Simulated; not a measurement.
# Ta: candidate structures, part 3 of 3

Aim: relax 2 candidate structures of Ta by the same steps and rank them by energy.

DFT r2SCAN, scalar-relativistic, plane waves, PAW.

**7. Relaxing cell and atoms (candidate B)**

The input, input.yaml:

```yaml
crystal:
  lattice:
    - [0.0, 2.1086254843, 2.1086254843]
    - [2.1086254843, 0.0, 2.1086254843]
    - [2.1086254843, 2.1086254843, 0.0]
  atoms:
    - { symbol: Ta, position: [0.0, 0.0, 0.0] }
basis:
  ecutwfc: 500
kpoints:
  mp_grid: { grid: [22, 22, 22] }
hamiltonian:
  xc: r2scan
scf:
  occupations: { method: gaussian, width: 0.1 }
output:
  forces: true
  stress: true
  eigenvalues: true
relax:
  adjacent_minimum: "off"
  f_tol: 0.01
  max_steps: 80
  cell: { stress_tol: 0.05 }
```

The program printed:

```text
Warning: RAYON_NUM_THREADS=1 ignored (pool sized by the plan → 1); use --threads N
Engine: dft, aarch64-unknown-linux-gnu
Pseudopotentials: kind: paw
Pseudopotential: Ta, paw, valence charge 13, recommended cutoff 500 eV (meta_gga), Ta.paw
Functional definition: r2SCAN
  parameter k0 = 0.174
  parameter k1 = 0.065
  parameter a1 = 4.9479
  exchange = r2scan_x(k0 = k0, k1 = k1, a1 = a1)
  correlation = r2scan_c
Crystal: 1 atoms, lattice volume = 18.751 Å³
Basis set: ecut = 500 eV, 531 PW (Γ), exchange–correlation on 96×96×96 points (64 copies of the dense FFT grid, shifted against one another)
Bands: 11, of which v1, the nominal top of the filled ones, is band 7 counted from 1 (6 counted from 0)
Symmetry: 48 space group operations
Space group: Fm-3m (ITA 225), of the structure as read, at distance tolerance 2.7e-5 Å
k-points: 328 of 10648
Non-local potential: Ta, projectors of the file, l = 0: 3, l = 1: 2, l = 2: 2, l = 3: 1
PAW form: soft (Blöchl's): semilocal exchange-correlation on the pseudo side does not see the compensation charge
PAW frozen core: Ta, regenerated for the run's functional (the file was generated under x = pbe(κ = 0.804, μ = 0.2195149727645171), c = pbe(β = 0.06672455060314922))
PAW one-centre angular grid: Ta, 590 points (default); XC on 160 Gauss nodes
Initial density: superposition of atomic densities (neutral atoms: chi_scale 0, normalization atom), corrected by the library's trained network
Initial wavefunctions: pseudopotential atomic-orbital guess
Functional: x = r2scan, c = r2scan; τ floored in thin density (d = 2e-4 eV/Å³)
SCF iter   1: F=—  HF=-9944.058797 eV  |F-HF|=—  |Δ(HF+E_count)|=         —  Δρ=6.82e-3  dr2=2.64e-3  dr2_τ=1.57e-2  ethr=1.77e-3  ⟨swp⟩=5.7  Hψ=21734  notcnv=0
preconditioner: auto → none  [metal: Δε(μ)=0.022 eV  Ē_g=8.272 eV  σ=0.100 eV  W_gap=0.12  n_scr=0 (ndim 8)  ℏωp=19.2 eV  f_vac=0.000  D(μ)=1.17/eV (n_scr^D=14)]
SCF iter   2: F=—  HF=-9944.076674 eV  |F-HF|=—  |Δ(HF+E_count)|=   1.79e-2  Δρ=4.26e-3  dr2=1.16e-3  dr2_τ=3.01e-4  ethr=2.03e-5  ⟨swp⟩=2.7  Hψ=8341  notcnv=0  defer=30
SCF iter   3: F=—  HF=-9944.077708 eV  |F-HF|=—  |Δ(HF+E_count)|=   1.03e-3  Δρ=1.25e-3  dr2=1.36e-4  dr2_τ=4.92e-5  ethr=8.95e-6  ⟨swp⟩=2.0  Hψ=5281  notcnv=0  defer=30
SCF iter   4: F=—  HF=-9944.077799 eV  |F-HF|=—  |Δ(HF+E_count)|=   9.06e-5  Δρ=3.62e-4  dr2=1.10e-5  dr2_τ=2.25e-6  ethr=1.05e-6  ⟨swp⟩=2.0  Hψ=5282  notcnv=0  defer=30
SCF iter   5: F=—  HF=-9944.077803 eV  |F-HF|=—  |Δ(HF+E_count)|=   4.89e-6  Δρ=1.10e-4  dr2=1.03e-6  dr2_τ=1.94e-7  ethr=8.46e-8  ⟨swp⟩=1.5  Hψ=4261  notcnv=0  defer=30
SCF iter   6: F=-9944.077804 eV  HF=-9944.077804 eV  |F-HF|=8.13e-10  |Δ(HF+E_count)|=   4.31e-7  Δρ=5.54e-6  dr2=2.77e-9  dr2_τ=4.99e-11  ethr=7.69e-10  ⟨swp⟩=4.3  Hψ=14885  notcnv=0
SCF 1 converged in 6 iterations: F = -9944.077804 eV  dr2 = 2.77e-9
relax step   1: F+E_penalty+E_count = -9944.07780388 eV  Δ(F+E_penalty+E_count) = +0.000e0 eV  max|allowed force component| = 0.000e0 eV/Å  Δτ_max = 0.0000 Å  P = -1.306 GPa  Ω = 18.751 Å³  (6 SCF iters, dr2 threshold 1.00e-7 eV, accepted)
Crystal: 1 atoms, lattice volume = 18.280 Å³
Basis set: ecut = 500 eV, 459 PW (Γ), exchange–correlation on 96×96×96 points (64 copies of the dense FFT grid, shifted against one another)
Initial density: handed on by an earlier stage of this run
Initial wavefunctions: those handed on with the density
iter 1 solved again at ethr=2.44e-6 eV; its pass at ethr=3.10e-3 eV (dr2=3.17e-4 eV) is discarded
SCF iter   1: F=—  HF=-9944.063474 eV  |F-HF|=—  |Δ(HF+E_count)|=         —  Δρ=1.21e-3  dr2=2.50e-4  dr2_τ=7.57e-3  ethr=2.44e-6  ⟨swp⟩=2.1  Hψ=26340  notcnv=0
preconditioner: auto → none  [metal: Δε(μ)=0.010 eV  Ē_g=8.475 eV  σ=0.100 eV  W_gap=0.05  n_scr=0 (ndim 8)  ℏωp=19.4 eV  f_vac=0.000  D(μ)=1.12/eV (n_scr^D=14)]
SCF iter   2: F=—  HF=-9944.074324 eV  |F-HF|=—  |Δ(HF+E_count)|=   1.09e-2  Δρ=5.34e-4  dr2=1.95e-5  dr2_τ=1.16e-5  ethr=1.92e-6  ⟨swp⟩=2.0  Hψ=5756  notcnv=0
SCF iter   3: F=—  HF=-9944.074375 eV  |F-HF|=—  |Δ(HF+E_count)|=   5.08e-5  Δρ=3.01e-4  dr2=6.15e-6  dr2_τ=1.25e-6  ethr=1.50e-7  ⟨swp⟩=2.8  Hψ=5471  notcnv=0
SCF iter   4: F=-9944.074388 eV  HF=-9944.074388 eV  |F-HF|=6.16e-9  |Δ(HF+E_count)|=   1.27e-5  Δρ=8.43e-6  dr2=7.46e-9  dr2_τ=7.34e-9  ethr=7.69e-10  ⟨swp⟩=5.1  Hψ=20512  notcnv=0
SCF 2 converged in 4 iterations: F = -9944.074388 eV  dr2 = 7.46e-9
relax step   2: F+E_penalty+E_count = -9944.07438786 eV  Δ(F+E_penalty+E_count) = +3.416e-3 eV  max|allowed force component| = 0.000e0 eV/Å  Δτ_max = 0.0000 Å  P = +3.849 GPa  Ω = 18.280 Å³  energy of the carried Pulay correction = +1.787e-4 eV  (4 SCF iters, dr2 threshold 1.00e-7 eV, rejected (line search))
Crystal: 1 atoms, lattice volume = 18.629 Å³
iter 1 solved again at ethr=1.40e-6 eV; its pass at ethr=3.10e-3 eV (dr2=1.82e-4 eV) is discarded
SCF iter   1: F=—  HF=-9944.072026 eV  |F-HF|=—  |Δ(HF+E_count)|=         —  Δρ=8.83e-4  dr2=1.36e-4  dr2_τ=4.28e-3  ethr=1.40e-6  ⟨swp⟩=2.5  Hψ=26072  notcnv=0
preconditioner: auto → none  [metal: Δε(μ)=0.012 eV  Ē_g=8.315 eV  σ=0.100 eV  W_gap=0.07  n_scr=0 (ndim 8)  ℏωp=19.2 eV  f_vac=0.000  D(μ)=1.15/eV (n_scr^D=14)]
SCF iter   2: F=—  HF=-9944.078327 eV  |F-HF|=—  |Δ(HF+E_count)|=   6.30e-3  Δρ=3.99e-4  dr2=1.11e-5  dr2_τ=5.30e-6  ethr=1.05e-6  ⟨swp⟩=2.0  Hψ=5754  notcnv=0
SCF iter   3: F=—  HF=-9944.078353 eV  |F-HF|=—  |Δ(HF+E_count)|=   2.56e-5  Δρ=2.15e-4  dr2=3.17e-6  dr2_τ=6.72e-7  ethr=8.51e-8  ⟨swp⟩=2.6  Hψ=5251  notcnv=0
SCF iter   4: F=—  HF=-9944.078361 eV  |F-HF|=—  |Δ(HF+E_count)|=   8.04e-6  Δρ=1.28e-5  dr2=1.65e-8  dr2_τ=9.72e-9  ethr=2.44e-8  ⟨swp⟩=2.6  Hψ=5394  notcnv=0
SCF iter   5: F=—  HF=-9944.078360 eV  |F-HF|=—  |Δ(HF+E_count)|=   6.09e-7  Δρ=4.75e-6  dr2=2.67e-9  dr2_τ=9.29e-11  ethr=1.27e-10  ⟨swp⟩=2.2  Hψ=4563  notcnv=0
SCF iter   6: F=—  HF=-9944.078360 eV  |F-HF|=—  |Δ(HF+E_count)|=   1.41e-9  Δρ=8.21e-7  dr2=5.83e-11  dr2_τ=1.73e-11  ethr=2.05e-11  ⟨swp⟩=2.8  Hψ=5478  notcnv=0
SCF iter   7: F=-9944.078360 eV  HF=-9944.078360 eV  |F-HF|=7.28e-12  |Δ(HF+E_count)|=  6.55e-11  Δρ=1.57e-7  dr2=1.90e-12  dr2_τ=1.06e-12  ethr=1.00e-12  ⟨swp⟩=5.9  Hψ=13745  notcnv=0
SCF 3 converged in 7 iterations: F = -9944.078360 eV  dr2 = 1.90e-12
relax step   3: F+E_penalty+E_count = -9944.07836012 eV  Δ(F+E_penalty+E_count) = -5.562e-4 eV  max|allowed force component| = 0.000e0 eV/Å  Δτ_max = 0.0000 Å  P = -0.032 GPa  Ω = 18.629 Å³  energy of the carried Pulay correction = +4.571e-5 eV  (7 SCF iters, accepted)
Initial wavefunctions: pseudopotential atomic-orbital guess (no wavefunctions were taken with the density)
iter 1 solved again at ethr=2.75e-8 eV; its pass at ethr=3.10e-3 eV (dr2=3.58e-6 eV) is discarded
SCF iter   1: F=—  HF=-9944.078315 eV  |F-HF|=—  |Δ(HF+E_count)|=         —  Δρ=1.59e-5  dr2=5.15e-9  dr2_τ=5.50e-8  ethr=2.75e-8  ⟨swp⟩=3.4  Hψ=32190  notcnv=0
preconditioner: auto → none  [metal: Δε(μ)=0.007 eV  Ē_g=8.318 eV  σ=0.100 eV  W_gap=0.04  n_scr=0 (ndim 8)  ℏωp=19.2 eV  f_vac=0.000  D(μ)=1.15/eV (n_scr^D=14)]
SCF iter   2: F=—  HF=-9944.078315 eV  |F-HF|=—  |Δ(HF+E_count)|=   5.20e-7  Δρ=7.87e-6  dr2=1.27e-9  dr2_τ=1.84e-9  ethr=3.96e-11  ⟨swp⟩=2.5  Hψ=5826  notcnv=0
SCF iter   3: F=—  HF=-9944.078315 eV  |F-HF|=—  |Δ(HF+E_count)|=   1.61e-9  Δρ=7.29e-7  dr2=7.47e-11  dr2_τ=1.27e-11  ethr=9.78e-12  ⟨swp⟩=3.0  Hψ=5429  notcnv=0
SCF iter   4: F=-9944.078315 eV  HF=-9944.078315 eV  |F-HF|=9.09e-12  |Δ(HF+E_count)|=  2.36e-11  Δρ=2.32e-7  dr2=4.81e-12  dr2_τ=7.52e-13  ethr=1.00e-12  ⟨swp⟩=6.2  Hψ=14825  notcnv=0
SCF 4 converged in 4 iterations: F = -9944.078315 eV  dr2 = 4.81e-12
relax step   4: F+E_penalty+E_count = -9944.07831523 eV  Δ(F+E_penalty+E_count) = +4.488e-5 eV  max|allowed force component| = 0.000e0 eV/Å  Δτ_max = 0.0000 Å  P = -0.033 GPa  Ω = 18.629 Å³  stress off target by 3.25e-2 GPa  SCF on the basis re-selected at this cell (its energy is not comparable with the rows above)  (4 SCF iters)
basis re-selected at this cell: Δ(F+E_penalty+E_count) = +4.488e-5 eV, ΔP = -0.001 GPa vs the last step (what re-selecting the basis moved, of the pressure what is left beyond the Pulay correction that the steps carried, after the strain that the cell walked since its last selection, with what the two solves' SCF thresholds leave and, on support functions, any second-order correction that the steps lacked; it is no measure of the basis error at this ecutwfc). This SCF's stress stands 3.25e-2 GPa from its target on what of the cell is left free (relax.cell.stress_tol is 5.00e-2 GPa) and its largest allowed force component is 0.00e0 eV/Å (relax.f_tol is 1.00e-2 eV/Å): within both
SCF converged after 4 iterations
Free energy (F): -9944.078315 eV
Harris-Foulkes:  -9944.078315 eV  (|F-HF|=9.09e-12)
Internal energy: -9944.072543 eV  (E = F + TS)
E sigma→0 (E₀):  -9944.075429 eV
Entropy (-TS):   -0.005773 eV (-5.773 meV/atom)
Fermi energy:    18.192658 eV
--- Per-component energies (eV) ---
  E_band       = -125.887508
  E_kinetic    = 365.969277
  E_local      = -566.455540  (includes V_loc(G=0)·N_el)
  E_nonlocal   = 14.330425
  E_hartree    = 195.316997
  E_xc         = -204.081300
  E_vxc        = -221.456562  (∫ρ·V_xc dr)
  E_paw        = -8422.686752  (= ΣΔE_a)
  E_vpaw       = -120.016441  (= ΣTr[D̂ρ^β])
  E_aug_tail   = 0.000086  (compensation charges beyond the density's cutoff)
  E_vtau       = 11.107302  (kinetic-family band-sum trace: ∫τ·v_τ [+ j·A + Jᵃ·Aᵃ] dr)
  E_ewald      = -1325.709454
  E_core_change = -0.756280  (= ΣΔE_core)
  E_smearing   = -0.005773  (= −TS)
  E_closure    = 0.000000  (closes the sum)
  Σ components = -9944.078315   (vs F -9944.078315, Δ=0.00e0)
--- Forces (eV/Å), atoms counted from 1 ---
  atom   1  Ta    -0.00000000    -0.00000000     0.00000000
  max |Σ_I F_I| component: 1.39e-32 eV/Å
--- Stress (GPa, compression-positive) ---
       -0.032539      -0.000000      -0.000000
       -0.000000      -0.032539      -0.000000
       -0.000000      -0.000000      -0.032539
  P = ⅓ Tr σ = -0.0325 GPa (-0.325 kbar)
--- Band table (eV; the first three rows and the last of 328) ---
  k-point 0: bands = ["-51.2355", "-16.5448", "-16.5448", "-16.5448", "9.6162", "18.6933", "18.6933", "18.6933", "21.9801", "21.9801", "30.8031"]
  k-point 1: bands = ["-51.2335", "-16.5688", "-16.5479", "-16.5479", "9.7036", "18.6120", "18.7355", "18.7355", "21.9366", "21.9366", "30.9890"]
  k-point 2: bands = ["-51.2276", "-16.6380", "-16.5566", "-16.5566", "9.9601", "18.3906", "18.8520", "18.8520", "21.8264", "21.8264", "31.5082"]
  k-point 327: bands = ["-51.1017", "-17.3073", "-17.2167", "-16.9535", "15.2297", "16.5274", "17.2982", "20.5166", "24.9672", "28.6404", "28.7642"]
--- Relaxed structure (3 steps of the walk, 2 accepted, 1 SCFs on fresh bases) ---
  F+E_penalty+E_count = -9944.07831523 eV   max|allowed force component| = 0.000e0 eV/Å   (the final SCF, on the basis selected at the relaxed cell)
  cell:  # Å, volume = 18.6294 Å³
    - [3.1846075205597434e-36, 2.1040518371272996, 2.1040518371272996]
    - [2.1040518371272996, -5.5730631609795525e-36, 2.1040518371272996]
    - [2.1040518371272996, 2.1040518371272996, -8.757670681539296e-36]
  atoms:
    - { symbol: Ta, position: [0.0, 0.0, 0.0] }
```

Wall time 35 s (1 thread of an Arm CPU, shared host); peak memory 0.44 GiB.

Relaxation path:

```csv
step,E - E(step 1) (eV/cell),largest force component (eV/Å),pressure (GPa),volume (Å³)
1,0.0000,0.0000,-1.31,18.75
2,0.0034,0.0000,3.85,18.28
3,-0.0006,0.0000,-0.03,18.63
4,-0.0005,0.0000,-0.03,18.63
```

Step 1 is the start. Step 4 repeats the geometry before it on a plane-wave basis chosen anew for that cell, so its energy need not be comparable with the rows above. The walk judges its steps with a correction for the finite basis (Pulay term) that this column leaves out, so accepted steps can climb here and lower ones be refused.

Lengths and angles in the start's conventional setting:

|  | before | after | change |
| --- | --- | --- | --- |
| a (Å) | 4.217 | 4.208 | -0.2 % |
| b (Å) | 4.217 | 4.208 | -0.2 % |
| c (Å) | 4.217 | 4.208 | -0.2 % |
| volume (Å³/atom) | 18.75 | 18.63 | -0.6 % |
| shortest distance (Å) | 2.982 | 2.976 | -0.2 % |
| space group (0.01 Å) | Fm-3m | Fm-3m | same |

Forces and stress were held to the start's 48 operations: a distortion of lower symmetry was not tested.

**8. What came out**

What follows sums up all 3 parts.

```
candidate                                                             start  space group at the end  atoms  volume (Å³/atom)  energy above the lowest (meV/atom)  gap on the mesh (eV)
        A  structure listed in a database for this formula (Im-3m, No. 229)                   Im-3m      1             18.05                                 0.0                  0.00
        B  structure listed in a database for this formula (Fm-3m, No. 225)                   Fm-3m      1             18.63                               242.8                  0.00
```

In words: The lowest is A, in Im-3m; B follows 243 meV/atom higher. Other structures, not tried here, may lie lower. Spin-orbit coupling is left out for Ta.
